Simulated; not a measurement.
# HfO2: B on a O site, part 2 of 3

What does B on a O site do to the electrons of HfO2 (Pca2_1 host)? The defect is relaxed in a supercell and its densities are compared with the perfect crystal's.

DFT PBE, scalar-relativistic, plane waves, PAW.

## (4) The neutral defect

Contents of input.yaml:

```yaml
crystal:
  lattice:
    - [-5.219463, 5.004764, 5.032685]
    - [5.219463, -5.004764, 5.032685]
    - [5.219463, 5.004764, -5.032685]
  atoms:
    - { symbol: Hf, position: [0.2643706499, 0.1421985005, 0.1607037602], spin: 0.2 }
    - { symbol: Hf, position: [0.7652232978, 0.6469543827, 0.1478512279] }
    - { symbol: Hf, position: [0.754169141, 0.1376633386, 0.6483991112] }
    - { symbol: Hf, position: [0.2430723984, 0.6339026546, 0.6457328241] }
    - { symbol: Hf, position: [0.0223110572, 0.1224572842, 0.3711928397] }
    - { symbol: Hf, position: [0.5234731972, 0.6192380094, 0.3588098302], spin: 0.2 }
    - { symbol: Hf, position: [0.5074919456, 0.1038449378, 0.8647047266] }
    - { symbol: Hf, position: [0.0051339339, 0.6058313722, 0.867558617] }
    - { symbol: Hf, position: [0.9851137604, 0.3855203981, 0.1341422864], spin: 0.07 }
    - { symbol: Hf, position: [0.4912013363, 0.8915166105, 0.1291000599] }
    - { symbol: Hf, position: [0.4814386982, 0.3800006109, 0.6258077836] }
    - { symbol: Hf, position: [0.9912539042, 0.89440286, 0.6327805529] }
    - { symbol: Hf, position: [0.7376939332, 0.3559504592, 0.3443692583] }
    - { symbol: Hf, position: [0.2390772035, 0.8525253947, 0.3478035821] }
    - { symbol: Hf, position: [0.236563376, 0.3560765073, 0.8554287196] }
    - { symbol: Hf, position: [0.7507243108, 0.8629395428, 0.860011171] }
    - { symbol: B, position: [0.2562794501, 0.4067998254, 0.342508796], spin: 0.14 }
    - { symbol: O, position: [0.7273084601, 0.8749133268, 0.2153155575] }
    - { symbol: O, position: [0.7221010848, 0.3693366885, 0.7242044179] }
    - { symbol: O, position: [0.223626741, 0.8745306624, 0.7273151205] }
    - { symbol: O, position: [0.9817925547, 0.0005222631, 0.1035178234] }
    - { symbol: O, position: [0.4833492609, 0.5074427783, 0.0981194435] }
    - { symbol: O, position: [0.4758059741, -0.0069562788, 0.6019984817] }
    - { symbol: O, position: [0.9709766627, 0.4942479331, 0.6007274119] }
    - { symbol: O, position: [0.4765429281, 0.1165784404, 0.0943617523] }
    - { symbol: O, position: [0.9761169777, 0.6181952341, 0.0955902437] }
    - { symbol: O, position: [0.972725373, 0.1167032875, 0.5962252213] }
    - { symbol: O, position: [0.4137505484, 0.5698885106, 0.531403121] }
    - { symbol: O, position: [0.7250605789, 0.3799750862, 0.1036952551] }
    - { symbol: O, position: [0.2252633262, 0.8784188493, 0.1065043795] }
    - { symbol: O, position: [0.2298193143, 0.3811136584, 0.6253936493] }
    - { symbol: O, position: [0.7234209335, 0.8741063087, 0.613368355] }
    - { symbol: O, position: [0.282665507, 0.1158453992, 0.4077786129] }
    - { symbol: O, position: [0.7813959195, 0.6334387534, 0.3998176774] }
    - { symbol: O, position: [0.7707789568, 0.1262235753, 0.9038677722] }
    - { symbol: O, position: [0.2663209216, 0.6300604132, 0.9039952587] }
    - { symbol: O, position: [0.5283596136, 0.3735657493, 0.3928903081] }
    - { symbol: O, position: [0.0218118018, 0.8761444547, 0.3900157776] }
    - { symbol: O, position: [0.0182620009, 0.3664183811, 0.8949811208] }
    - { symbol: O, position: [0.512687075, 0.8541124621, 0.8731894978] }
    - { symbol: O, position: [0.6443028367, 0.1219612627, 0.3961184913] }
    - { symbol: O, position: [0.1278675549, 0.6243071654, 0.3950876875] }
    - { symbol: O, position: [0.1459486826, 0.1283327419, 0.9081089422] }
    - { symbol: O, position: [0.6461804951, 0.6234533023, 0.8836778524] }
    - { symbol: O, position: [0.8751583933, 0.2337543925, 0.2613996257] }
    - { symbol: O, position: [0.4055426528, 0.757014332, 0.274560317] }
    - { symbol: O, position: [0.3944548745, 0.2452940342, 0.7739562891] }
    - { symbol: O, position: [0.8976808733, 0.7491683201, 0.7710874616] }
magnetization:
  spin_polarized: true
basis:
  ecutwfc: 420
  fft_grid_basis: typed
kpoints:
  mp_grid: { grid: [2, 2, 2] }
hamiltonian:
  xc: pbe
  pseudopotentials: { kind: paw }
scf:
  occupations: { method: gaussian, width: 0.05 }
output:
  forces: true
  stress: false
  eigenvalues: true
  bader: true
  write_density: true
  volumetric_format: npy
  populations: true
```

Run with:

```bash
dft run input.yaml --threads 4 --pin off --max-ram 10240MiB --backend cpu --events-out ev --progress --plain --runs-dir out
```

Standard output:

```text
Warning: RAYON_NUM_THREADS=4 ignored (pool sized by the plan → 4); use --threads N
[... 10 set-up lines as earlier in the session ...]
Crystal: 48 atoms, lattice volume = 525.859 Å³
Basis set: ecut = 420 eV, 10293 PW (Γ), exchange–correlation on 120×120×120 points (8 copies of the dense FFT grid, shifted against one another)
Bands: 364, of which v1, the nominal top of the filled ones, is band 303 counted from 1 (302 counted from 0)
[... 2 set-up lines as earlier in the session ...]
Magnetic group: BNS 1.1 (UNI 1), of the structure as read, at distance tolerance 8.1e-5 Å
k-points: 8
[... 7 set-up lines as earlier in the session ...]
Initial density: superposition of atomic densities (chi_scale 0.1, normalization cell, long waves kept (reshape's long-wave potential 0.26 eV rms))
Starting moments: Σ|m| = 0.61 μB on 4 of 48 sites
[... 2 set-up lines as earlier in the session ...]
SCF iter   1: F=—  HF=-269372.933355 eV  |F-HF|=—  |Δ(HF+E_count)|=         —  Δρ=4.45e-2 (↑4.45e-2 ↓4.40e-2)  dr2=4.28e1  dr2_m=8.97e-2  M=0.975 μB ∫|m|=1.002 μB  β_m=0.30  ethr=3.10e-3  ⟨swp⟩=5.0  Hψ=17184  notcnv=0  defer=331
Mixer restart at iter 1: flushing history
preconditioner: auto → Resta (q_TF=auto, 2.793 Å⁻¹)  ε∞=5.2  [insulator: Δε(μ)=0.102 eV  Ē_g=18.892 eV  σ=0.050 eV  W_gap=0.85  n_scr=192 (ndim 8)  ℏωp=38.8 eV  f_vac=0.000  D(μ)=1.39/eV (n_scr^D=0)  ε∞_Penn≈5.2]
spin=Collinear: Resta preconditioning applied to the charge; magnetization (m = ρ↑ − ρ↓) channel mixes plain (no charge-response kernel on spin).
SCF iter   2: F=—  HF=-269369.362672 eV  |F-HF|=—  |Δ(HF+E_count)|=    3.57e0  Δρ=2.90e-2 (↑2.90e-2 ↓2.83e-2)  dr2=1.92e1  dr2_m=5.92e-2  M=1.000 μB ∫|m|=1.032 μB  β_m=0.52  ethr=3.10e-3  ⟨swp⟩=3.0  Hψ=11341  notcnv=0  defer=887
SCF iter   3: F=—  HF=-269367.410012 eV  |F-HF|=—  |Δ(HF+E_count)|=    1.95e0  Δρ=1.11e-2 (↑1.11e-2 ↓1.10e-2)  dr2=3.06e0  dr2_m=5.58e-3  M=1.000 μB ∫|m|=1.064 μB  β_m=0.55  ethr=3.10e-3  ⟨swp⟩=2.6  Hψ=7459  notcnv=0  defer=887
SCF iter   4: F=—  HF=-269366.835326 eV  |F-HF|=—  |Δ(HF+E_count)|=   5.75e-1  Δρ=4.13e-3 (↑4.13e-3 ↓4.12e-3)  dr2=2.57e-1  dr2_m=6.60e-4  M=1.000 μB ∫|m|=1.087 μB  β_m=0.76  ethr=5.05e-4  ⟨swp⟩=3.0  Hψ=11737  notcnv=0  defer=887
SCF iter   5: F=—  HF=-269367.055551 eV  |F-HF|=—  |Δ(HF+E_count)|=   2.20e-1  Δρ=1.73e-3 (↑1.69e-3 ↓1.73e-3)  dr2=6.54e-2  dr2_m=4.73e-5  M=1.000 μB ∫|m|=1.088 μB  β_m=0.70  ethr=4.25e-5  ⟨swp⟩=2.0  Hψ=10629  notcnv=0  defer=887
SCF iter   6: F=—  HF=-269367.033490 eV  |F-HF|=—  |Δ(HF+E_count)|=   2.21e-2  Δρ=4.58e-4 (↑4.58e-4 ↓4.56e-4)  dr2=3.95e-3  dr2_m=2.04e-5  M=1.000 μB ∫|m|=1.088 μB  β_m=0.75  ethr=1.08e-5  ⟨swp⟩=2.0  Hψ=10675  notcnv=0  defer=887
SCF iter   7: F=—  HF=-269367.039778 eV  |F-HF|=—  |Δ(HF+E_count)|=   6.29e-3  Δρ=2.43e-4 (↑2.43e-4 ↓2.41e-4)  dr2=1.10e-3  dr2_m=1.11e-6  M=1.000 μB ∫|m|=1.089 μB  β_m=0.88  ethr=6.53e-7  ⟨swp⟩=2.0  Hψ=10664  notcnv=0  defer=887
SCF iter   8: F=—  HF=-269367.040803 eV  |F-HF|=—  |Δ(HF+E_count)|=   1.02e-3  Δρ=1.75e-4 (↑1.75e-4 ↓1.75e-4)  dr2=5.20e-4  dr2_m=3.68e-7  M=1.000 μB ∫|m|=1.089 μB  β_m=0.73  ethr=1.82e-7  ⟨swp⟩=2.0  Hψ=10664  notcnv=0  defer=887
SCF iter   9: F=—  HF=-269367.040670 eV  |F-HF|=—  |Δ(HF+E_count)|=   1.33e-4  Δρ=3.60e-5 (↑3.60e-5 ↓3.58e-5)  dr2=2.48e-5  dr2_m=8.57e-8  M=1.000 μB ∫|m|=1.088 μB  β_m=0.77  ethr=8.60e-8  ⟨swp⟩=2.0  Hψ=10624  notcnv=0  defer=887
SCF iter  10: F=—  HF=-269367.040683 eV  |F-HF|=—  |Δ(HF+E_count)|=   1.35e-5  Δρ=2.09e-5 (↑2.09e-5 ↓2.08e-5)  dr2=7.74e-6  dr2_m=7.56e-9  M=1.000 μB ∫|m|=1.088 μB  β_m=0.71  ethr=4.10e-9  ⟨swp⟩=2.0  Hψ=10624  notcnv=0  defer=887
SCF iter  11: F=—  HF=-269367.040683 eV  |F-HF|=—  |Δ(HF+E_count)|=   1.69e-7  Δρ=8.32e-6 (↑8.32e-6 ↓8.15e-6)  dr2=1.10e-6  dr2_m=3.79e-9  M=1.000 μB ∫|m|=1.088 μB  β_m=0.83  ethr=1.28e-9  ⟨swp⟩=2.0  Hψ=10664  notcnv=0  defer=887
SCF iter  12: F=—  HF=-269367.040684 eV  |F-HF|=—  |Δ(HF+E_count)|=   1.16e-6  Δρ=3.75e-6 (↑3.65e-6 ↓3.75e-6)  dr2=2.59e-7  dr2_m=3.20e-10  M=1.000 μB ∫|m|=1.088 μB  β_m=0.80  ethr=1.82e-10  ⟨swp⟩=2.0  Hψ=10496  notcnv=0  defer=887
SCF iter  13: F=-269367.040684 eV  HF=-269367.040684 eV  |F-HF|=3.50e-8  |Δ(HF+E_count)|=   4.52e-8  Δρ=1.36e-6 (↑1.36e-6 ↓1.32e-6)  dr2=3.68e-8  dr2_m=7.41e-11  M=1.000 μB ∫|m|=1.088 μB  ethr=1.65e-11  ⟨swp⟩=10.4  Hψ=29503  notcnv=0
SCF 1 converged in 13 iterations: F = -269367.040684 eV  dr2 = 3.68e-8
SCF converged after 13 iterations
Magnetization: 1.0000 μB (303.0000 up, 302.0000 down)
Absolute magnetization: 1.0945 μB (∫|ρ↑−ρ↓|, with the PAW one-centre terms)
Spin contamination: 0.0041 ħ² per cell (⟨S²⟩ above its minimum at these occupations)
Per-site moments (μB) at R_I (Å): [(0.0333383515995615, 0.8411996478486043), (0.0006585684729596307, 0.8643257058191288), (0.0002687853260255494, 0.8346453890177532), (0.004087085784084663, 0.8406461903652379), (-0.0034670305120294022, 0.8390122246582934), (0.005185346065634388, 0.8219096746055153), (0.00019074670698911349, 0.832736378767817), (0.0004470884185730027, 0.8365683788817535), (0.06704791355162212, 0.8676164602391283), (0.0003843404379285159, 0.8334541758528374), (0.008052216338715777, 0.8392402051112388), (4.464822501617526e-5, 0.8293400550851966), (0.005198211067924715, 0.8390730880618571), (0.004774545605287436, 0.8392034980479722), (-1.672691752110697e-5, 0.8318201695593118), (0.001165234926849513, 0.8098357869767061), (0.13602914164733051, 0.6271041436723038), (0.00047077649639319847, 0.8334541758528374), (0.00047585609898045765, 0.8392402051112388), (0.00036643322452327594, 0.8293400550851966), (-0.0009733070860354166, 0.8098357869767061), (2.315118738894017e-5, 0.8318201695593118), (0.0012246175045563688, 0.8392034980479722), (0.0006824871141745698, 0.8390730880618571), (0.0017938983654930442, 0.870942814417877), (0.0011395100677644415, 0.861955946615652), (-6.271558782108971e-5, 0.8776529533458383), (0.009028670184826067, 0.6271041436723038), (0.005437621066999263, 0.8835367013188171), (0.006583229048619813, 0.866543177405492), (0.0015142613934444119, 0.8602995605958782), (0.0005068092025553448, 0.8810956057520549), (0.015393845017336417, 0.8544716640894672), (0.0002714393926906047, 0.8711189071710396), (0.0016195115640315013, 0.8676164602391283), (0.00042575584038422113, 0.8735071544319447), (0.04516445829840321, 0.8580137800090128), (0.0026963379481428685, 0.8827677647727232), (0.0005086310850788077, 0.8659331840739897), (0.0009144732593956712, 0.8733191577551246), (0.00033227699593284195, 0.8346453890177532), (0.04695745771845443, 0.8406461903652379), (-0.0012198296897983328, 0.8411996478486043), (0.0007585900581913021, 0.8643257058191288), (0.014466854837675876, 0.8390122246582934), (0.0011614053440920256, 0.8219096746055153), (0.0012354327784566336, 0.832736378767817), (0.0010819759017687348, 0.8365683788817535)]
Free energy (F): -269367.040684 eV
Harris-Foulkes:  -269367.040684 eV  (|F-HF|=3.50e-8)
Internal energy: -269367.040684 eV  (E = F + TS)
E sigma→0 (E₀):  -269367.040684 eV
Fermi energy:    18.115950 eV
--- Per-component energies (eV) ---
  E_band       = 724.613963
  E_kinetic    = 12265.314627
  E_local      = -93399.811561  (includes V_loc(G=0)·N_el)
  E_nonlocal   = -18382.898048
  E_hartree    = 42900.502641
  E_xc         = -7132.874798
  E_vxc        = -7234.526509  (∫ρ·V_xc dr)
  E_paw        = -115822.925574  (= ΣΔE_a)
  E_vpaw       = 21675.437551  (= ΣTr[D̂ρ^β])
  E_aug_tail   = 0.076798  (compensation charges beyond the density's cutoff)
  E_ewald      = -89794.424772
  E_smearing   = -0.000000  (= −TS)
  E_closure    = 0.000000  (closes the sum)
  Σ components = -269367.040684   (vs F -269367.040684, Δ=0.00e0)
--- Forces (eV/Å), atoms counted from 1 ---
  atom   1  Hf     0.00442370    -0.01223901     0.01080907
  atom   2  Hf    -0.00518551    -0.00528011    -0.00318441
  atom   3  Hf    -0.00177667    -0.01792554    -0.00421902
  atom   4  Hf    -0.00579600    -0.01200477     0.01315644
  atom   5  Hf     0.00147932    -0.00126245    -0.02924593
  atom   6  Hf    -0.01129900     0.00819211    -0.02032062
  atom   7  Hf     0.00022440    -0.01822141     0.00253228
  atom   8  Hf     0.00752078     0.00045733     0.00066764
  atom   9  Hf     0.02783617    -0.00213071     0.01701034
  atom  10  Hf     0.01102510     0.00328869     0.00276307
  atom  11  Hf    -0.00375434     0.02480392     0.00194584
  atom  12  Hf    -0.01164190     0.01084645     0.00302961
  atom  13  Hf     0.00151391     0.00018289    -0.01255764
  atom  14  Hf    -0.01202259     0.01614095    -0.01007587
  atom  15  Hf     0.00674132     0.00428804     0.00706085
  atom  16  Hf    -0.00287624    -0.00789372     0.00688426
  atom  17  B      0.00967828    -0.02371905     0.01535443
  atom  18  O      0.00579006     0.00231733     0.00482627
  atom  19  O     -0.00832218    -0.00609189    -0.00397801
  atom  20  O     -0.00271380     0.00301691     0.00051613
  atom  21  O      0.01357690     0.00782144    -0.00302853
  atom  22  O      0.00229384    -0.00173588    -0.00109277
  atom  23  O      0.00049122     0.00847723     0.00571921
  atom  24  O     -0.00362284     0.00195456    -0.00191465
  atom  25  O     -0.00214100    -0.00590235    -0.00660792
  atom  26  O     -0.00046330     0.00134105     0.00282329
  atom  27  O      0.00162420    -0.00095321     0.00184142
  atom  28  O     -0.00810715     0.01577207    -0.00505558
  atom  29  O     -0.00135709     0.00483058     0.00300614
  atom  30  O     -0.00971336     0.00126340    -0.00042303
  atom  31  O     -0.01616204    -0.01929573     0.00764484
  atom  32  O     -0.00183736    -0.00180013     0.00334634
  atom  33  O     -0.00299584     0.00128375    -0.00894797
  atom  34  O      0.01174718    -0.00556222     0.00306307
  atom  35  O     -0.00515579     0.00704602    -0.00683601
  atom  36  O      0.00009795     0.00337400     0.00090533
  atom  37  O     -0.01028231     0.00936913     0.00419945
  atom  38  O     -0.00247533    -0.00266914    -0.00172163
  atom  39  O      0.00300169     0.01556894     0.00467465
  atom  40  O      0.00323814     0.00615480     0.00496801
  atom  41  O     -0.00017288     0.00390222    -0.00249302
  atom  42  O      0.00873084    -0.01485353     0.00542885
  atom  43  O      0.00025037    -0.00063116    -0.00009083
  atom  44  O      0.00083614    -0.00580564    -0.00012882
  atom  45  O     -0.00612540     0.01245801    -0.01194266
  atom  46  O      0.00663920    -0.00882787     0.00691371
  atom  47  O      0.00243042     0.00341188    -0.00702340
  atom  48  O      0.00477197    -0.00277105    -0.00037513
  max |Σ_I F_I| component: 1.73e-4 eV/Å
--- Band table (eV; the first three rows and the last of 16) ---
[... 4 lines left out ...]
--- Löwdin populations: 48 sites ---
  site symbol       q [e]    m [muB]
     0     Hf     24.6918     0.0868
     1     Hf     24.5754     0.0021
     2     Hf     24.5802     0.0011
     3     Hf     24.6012     0.0152
     4     Hf     24.6434    -0.0120
     5     Hf     24.7401     0.0169
     6     Hf     24.5909     0.0009
     7     Hf     24.5834     0.0017
     8     Hf     24.7116     0.1688
     9     Hf     24.5818     0.0020
    10     Hf     24.6231     0.0289
    11     Hf     24.5801     0.0001
    12     Hf     24.6030     0.0117
    13     Hf     24.5975     0.0146
    14     Hf     24.6016    -0.0005
    15     Hf     24.5911     0.0052
    16      B      3.5314     0.4618
    17      O      6.6690     0.0003
    18      O      6.6606     0.0010
    19      O      6.6549     0.0004
    20      O      6.6141    -0.0004
    21      O      6.6391     0.0002
    22      O      6.6622     0.0011
    23      O      6.6576     0.0010
    24      O      6.6515     0.0025
    25      O      6.6467     0.0015
    26      O      6.6677    -0.0002
    27      O      6.4993     0.0152
    28      O      6.6512     0.0071
    29      O      6.6536     0.0093
    30      O      6.6343     0.0017
    31      O      6.6618     0.0005
    32      O      6.6242     0.0153
    33      O      6.6479     0.0003
    34      O      6.6560     0.0019
    35      O      6.6577     0.0006
    36      O      6.6360     0.0468
    37      O      6.6561     0.0023
    38      O      6.6600     0.0008
    39      O      6.6697     0.0010
    40      O      6.6646     0.0003
    41      O      6.6418     0.0495
    42      O      6.6739    -0.0011
    43      O      6.6742     0.0005
    44      O      6.6385     0.0152
    45      O      6.6446     0.0018
    46      O      6.6675     0.0018
    47      O      6.6662     0.0011
  spilling = 0.002429 (of n_electrons = 605.000000)
--- Bader charges: 48 sites ---
  site symbol  charge [e]  shift [e]    m [muB]
     0     Hf      2.4999     0.0045     0.0820
     1     Hf      2.6448     0.0054     0.0013
     2     Hf      2.6409     0.0054     0.0006
     3     Hf      2.6267     0.0057     0.0110
     4     Hf      2.5705     0.0046    -0.0084
     5     Hf      2.4295     0.0052     0.0149
     6     Hf      2.6401     0.0056     0.0004
     7     Hf      2.6448     0.0057     0.0011
     8     Hf      2.4425     0.0037     0.1474
     9     Hf      2.6417     0.0055     0.0010
    10     Hf      2.6066     0.0054     0.0211
    11     Hf      2.6382     0.0054     0.0001
    12     Hf      2.6346     0.0059     0.0110
    13     Hf      2.6386     0.0059     0.0106
    14     Hf      2.6368     0.0058    -0.0001
    15     Hf      2.6202     0.0062     0.0033
    16      B     -0.4828     0.0006     0.4391
    17      O     -1.3145     0.0028     0.0007
    18      O     -1.3131     0.0030     0.0012
    19      O     -1.3115     0.0031     0.0006
    20      O     -1.2976     0.0036    -0.0010
    21      O     -1.3181     0.0034     0.0002
    22      O     -1.3138     0.0031     0.0019
    23      O     -1.3157     0.0032     0.0012
    24      O     -1.3288     0.0026     0.0031
    25      O     -1.3256     0.0028     0.0032
    26      O     -1.3298     0.0023    -0.0001
    27      O     -1.4760     0.0013     0.0509
    28      O     -1.3142     0.0024     0.0077
    29      O     -1.3145     0.0025     0.0082
    30      O     -1.3246     0.0029     0.0030
    31      O     -1.3363     0.0025     0.0016
    32      O     -1.3233     0.0031     0.0204
    33      O     -1.3244     0.0027     0.0007
    34      O     -1.3276     0.0026     0.0040
    35      O     -1.3231     0.0025     0.0006
    36      O     -1.3233     0.0025     0.0593
    37      O     -1.3158     0.0024     0.0036
    38      O     -1.3386     0.0025     0.0015
    39      O     -1.3341     0.0023     0.0017
    40      O     -1.3097     0.0029     0.0009
    41      O     -1.3046     0.0030     0.0622
    42      O     -1.3326     0.0028    -0.0007
    43      O     -1.3309     0.0029     0.0020
    44      O     -1.3113     0.0033     0.0198
    45      O     -1.3154     0.0033     0.0019
    46      O     -1.3123     0.0028     0.0016
    47      O     -1.3123     0.0030     0.0020
  estimated error of the sums over rays = 5.8e-4 e
```

Wall time 7.9 min (4 threads of Arm Neoverse N1, shared host); peak memory 4.8 GiB.

Spin density, up less down.

Spin density, up less down in a lattice plane of the grid's cell (edges 8.81 and 8.81 Å, at 0.243 of the third edge), which holds Hf and B and O.

Values in 10⁻³ e/Å³, 12 rows by 12 columns:
```
  0.16  -0.01   0  -0.03   0.12  -0.05   0   0.03   0.01   0.02   0.05   0.00
  0.06  -0.02   0.01  -0.01  -0.05   0   0.01   0.59   0.04   0.03   0.01  -0.03
  0.08   0   0  -0.03  -0.05  -0.07   0.05   0.87  -0.55   0.16   0.25   0.39
  0.01   0.02   0.03   0.01   0.78   0.38   0.24   0.77   2.36   0.20   0.37  -0.05
  0.05   0.03  -0.01   0.04   0.09   0.82   0.98   1.56   1.38  -0.20   0   0.02
  0.63   0.02   0.31  -0.17   0.30   0.89   7.34  -1.27   6.51  -0.79   0.46   0.13
  4.02   4.21   7.26   3.99   9.22  37.03  63.07   0.33   4.39  -0.36  -0.05   1.87
  1.22   4.88  -0.09  37.39 114.35 130.58  93.57   4.95  -0.27   2.22   1.85   0.06
  0.16   2.65   5.20  75.93  61.68   6.54  14.49   1.03   0.04   1.44   0.07  -0.02
 -0.09   2.68   4.17  16.78   5.94  -3.51  -1.03  -0.23   0.07   0.53   2.43   1.15
  7.91  32.65   8.49   0.39   0.23  -1.06  -0.43  -0.03   0.08   0.58   1.68  11.91
  2.71   1.93  -0.02   0.04  -0.01  -0.30  -0.06   0.02   0.10   0   0.15  -0.03
```
Columns run along the first of these edges and rows up along the second, over one cell in 12 and 12 even steps from the bottom left corner. Atoms in the plane (fractional): Hf at (0.63, 0.65), Hf at (0.85, 0.35), Hf at (0.36, 0.86), B at (0.41, 0.34), O at (0.38, 0.63).

How large is the moment, and where does it sit?

- The supercell carries 1.0 μB.
- The unpaired spin is localised: about 85 % lies on the atoms within 3.2 Å of the site, which are 25 % of all atoms; mostly on one B atom 0.9 Å from the site (45 %), one Hf atom 2.0 Å from the site (15 %), one Hf atom 2.1 Å from the site (under 10 %) and one O atom 2.9 Å from the site (under 10 %).

Density of the defect cell less that of the perfect one in a lattice plane of the grid's cell (edges 8.81 and 8.81 Å, at 0.243 of the third edge), which holds Hf and B and O.

Values in e/Å³, 12 rows by 12 columns:
```
-0.01 -0.14 -0.49 -0.02  1.22  1.37  0.02 -0.01  0.09  0.00  0.01  0.01
 0.03 -0.05 -0.06 -0.12 -2.18 -0.54 -0.01 -0.09  0.00  0.01  0.05  0.15
 0.00  0.01  0.04 -0.07 -0.46  0.07  0.02  0.00  0.14  0.04  0.25  0.25
-0.01  0.02  0.05  0.01  0.44  0.99  0.00 -0.19  1.72  0.08 -0.54 -0.29
 0.00  0.01  0.01  0.01 -0.38 -0.77 -0.06 -0.32  0.28  0.00 -0.03 -0.01
 0.01  0.03 -0.12 -0.03 -0.04  0.02  0.10 -0.05 -0.33 -0.06  0.00 -0.01
 0.16  0.44 -2.00 -0.03  0.25  0.44  0.24 -0.21 -0.84 -0.09 -0.32 -0.83
 0.23 -0.07 -0.39  0.14  0.56  0.00  0.18 -0.03 -0.08  0.22  1.57 -0.31
 0.01  0.08  0.39  0.11 -2.11 -4.39 -0.13  0.00 -0.01  0.07  0.29 -0.04
 0.00  0.49 -0.72 -0.22 -1.90 -1.02 -0.03  0.00  0.00  0.00 -0.19 -0.57
 0.01 -1.73 -1.20 -0.02 -0.08 -0.03  0.00  0.00  0.00  0.00  0.19  0.44
 0.00 -0.05  0.00  0.06  0.02  0.04  0.01  0.00  0.01  0.01  0.06  0.03
```
Columns run along the first of these edges and rows up along the second, over one cell in 12 and 12 even steps from the bottom left corner. Atoms in the plane (fractional): Hf at (0.63, 0.65), Hf at (0.85, 0.35), Hf at (0.36, 0.86), B at (0.41, 0.34), O at (0.38, 0.63).

[end of part 2 of 3]
